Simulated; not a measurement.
**CaBr: the effect of target pressure**

The system is CaBr.

```
Br Ca
1.0
     4.08415    0.00000    0.00000
    -2.04207    3.53698    0.00000
     0.00000    0.00000    9.67213
Br Ca
2 2
Direct
  0.66667 0.33333 0.53449
  0.33333 0.66667 0.03449
  0.66667 0.33333 0.84051
  0.33333 0.66667 0.34051
```

The cell comes from a database or a generator and needn't be the stable form of this composition.

Alike in all runs:

| Property | Result |
| --- | --- |
| Program | unnamed code |
| Task | relaxation of cell and atoms |
| Functional | PBE |
| Potentials or basis | built-in PAW |
| Cutoff | 420 eV (not typed: the program's choice for these potentials) |
| k mesh | 8 × 8 × 3 |
| Occupations | fermi-dirac, width 0.05 eV |
| Spin | no spin polarisation |

Each run relaxes the cell or the atoms first.

```tsv
target pressure	relaxed volume (Å³/atom)
0 GPa	35.38
2 GPa	32.31
5 GPa	?
10 GPa	26.13
20 GPa	22.57
30 GPa	20.39
```

Q: What does the run with target pressure 5 GPa give?

A: Relaxed volume 29.26 Å³/atom.

Worked out: In Murnaghan's law V^(-B') rises as a straight line in P. The other rows fit best with B' = 3.3, V0 = 35.38 Å³/atom and B0 = 19 GPa, which gives 29.33 Å³/atom at 5 GPa, against the run's 29.26.

Caveats: the plane-wave basis is chosen anew once the cell has moved, so the energies of steps on either side of that aren't comparable; the volume moved by over 15 % (some runs).

Timing: 6 timed runs behind this (PBE cell relaxation; inputs of 4 atoms) took 25 to 55 s of wall time each (median 36 s), on 2 threads of Arm Neoverse N1. Launch command: `dft run input.yaml --threads 2 --pin off --max-ram 5632MiB --backend cpu --events-out ev --progress --plain --runs-dir out`. The hosts were shared, so the times are rough. The program was a development build.
